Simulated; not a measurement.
This script for a comparison of magnetic orders of MnCo, space group Pm-3m with the DFT code, driven from Python holds a mistake.

`orders_mnco.py`:
```python
import dft
import numpy as np

FILLING = "fermi_dirac"
ECUT = 40
K_DENSITY = 4.1
MAX_ITERATIONS = 60


def count_gap(report):
    # lowest empty less highest filled band, counting bands; zero where they overlap
    return max(report.get("gap_by_band_count_ev") or 0.0, 0.0)

CELL = [
    [2.8536, 0.0, 0.0],
    [0.0, 2.8536, 0.0],
    [0.0, 0.0, 2.8536],
]
ATOMS = [
    ("Mn", [0.0, 0.0, 0.0]),
    ("Co", [0.5, 0.5, 0.5]),
]


def magnet(moments):
    crystal = dft.Crystal(lattice=dft.Lattice.of(CELL))
    for (symbol, position), moment in zip(ATOMS, moments):
        crystal = crystal.atom(symbol, position, moment=moment or None)
    return crystal

orders = {
    "FM": [4, 2.5],
    "AFM": [4, -2.5],
}

rows = []
for label, moments in orders.items():
    model = (
        magnet(moments).calculation()
        .occupations(FILLING)
        .pseudopotentials("paw")
        .functional(dft.Functional.R2SCAN)
        .basis(ECUT)
        .kpoints(density=K_DENSITY)
        .scf(max_iterations=MAX_ITERATIONS)
        .spin("collinear")
        .band_table()
    )
    r = model.run(threads=1, pin="off").report
    rows.append((label, r["free_energy_ev"], r["magnetization_mub"], r["absolute_magnetization_mub"], max(abs(m) for m in r["site_moments_mub"]), count_gap(r)))
    print(label, "site moments:", [round(m, 2) for m in r["site_moments_mub"]])

plain = (
    magnet([0] * len(ATOMS)).calculation()
    .occupations(FILLING)
    .pseudopotentials("paw")
    .functional(dft.Functional.R2SCAN)
    .basis(ECUT)
    .kpoints(density=K_DENSITY)
    .scf(max_iterations=MAX_ITERATIONS)
    .band_table()
)
r = plain.run(threads=1, pin="off").report
rows.append(("NM", r["free_energy_ev"], 0.0, 0.0, 0.0, count_gap(r)))

lowest = min(row[1] for row in rows)
rows = [(row[0], 1000 * (row[1] - lowest) / 2, *row[2:]) for row in sorted(rows, key=lambda row: row[1])]
print("         order  meV/magnetic atom         net muB    absolute muB  largest site muB  gap by band count eV")
for row in rows:
    print(f"{str(row[0]):>14s}  {row[1]:17.2f}  {row[2]:14.3f}  {row[3]:14.3f}  {row[4]:16.3f}  {row[5]:20.3f}")
print("lowest of these starts:", rows[0][0])
```

```console
$ python orders_mnco.py
Traceback (most recent call last):
  File "orders_mnco.py", line 49, in <module>
    r = model.run(threads=1, pin="off").report
        ~~~~~~~~~^^^^^^^^^^^^^^^^^^^^^^
  ...
dft.RefusalError: inconsistent input (basis.ecutwfc, kpoints): the smallest per-k basis holds n_pw = 8 plane waves (k-point 51, counted from 0 among those solved) but the deck needs at least 20 band(s) per channel, and no run solves more bands than the smallest per-k basis has plane waves; raise basis.ecutwfc until the smallest per-k basis, which caps the automatic band count, holds at least 20 plane waves
$ echo $?
1
```
(Library frames cut from the traceback.)

Why does it end like this?

The fault: a cutoff meant in rydberg is read as eV, so the basis is far too small. The correction:

```diff
--- before
+++ after
@@ -4,3 +4,2 @@
 FILLING = "fermi_dirac"
-ECUT = 40
 K_DENSITY = 4.1
@@ -42,3 +41,3 @@
         .functional(dft.Functional.R2SCAN)
-        .basis(ECUT)
+        .basis(24 * dft.Ha)
         .kpoints(density=K_DENSITY)
@@ -57,3 +56,3 @@
     .functional(dft.Functional.R2SCAN)
-    .basis(ECUT)
+    .basis(24 * dft.Ha)
     .kpoints(density=K_DENSITY)
```

The mended script runs so:

`python orders_mnco.py` gives:
```text
FM site moments: [3.05, 1.15]
RunWarning: the starting moments were not kept: 1 of 2 ended reversed and 1 kept their direction, counting a site from 0.1 μB. The largest reversed, site 1 (counted from 0, in the order of the report's site_moments_mub), started with -2.5 μB and closes at [...]
AFM site moments: [3.05, 1.15]
         order  meV/magnetic atom         net muB    absolute muB  largest site muB  gap by band count eV
           AFM               0.00           4.059           4.508             3.049                 0.000
            FM               0.00           4.059           4.508             3.049                 0.000
            NM             983.84           0.000           0.000             0.000                 0.000
lowest of these starts: AFM
```
(Warnings from the package without file and line, shortened.)

Caveats:
- The SCF didn't keep the moments it started from (some shrank, vanished or turned); what is printed is the state reached.
- For a metal this k-point mesh is coarse: on a finer one energies can move by several to tens of meV an atom and pressures by half a GPa or more, differences at one mesh by less.
- A gap by band count of zero or less means overlapping bands, a metal.
- r2SCAN tends to overestimate the moments of itinerant magnets.
- This cell is a computed structure, which may not be the phase found in nature.
- Gaps and levels are Kohn-Sham values on a finite set of k-points.
- Each row is the state reached from that start at the given structure, not necessarily the lowest of its order; other orders weren't tried.
- It ran for 44 s on 1 thread of Arm Neoverse V2, with other jobs on the host, peak memory 0.54 GiB.
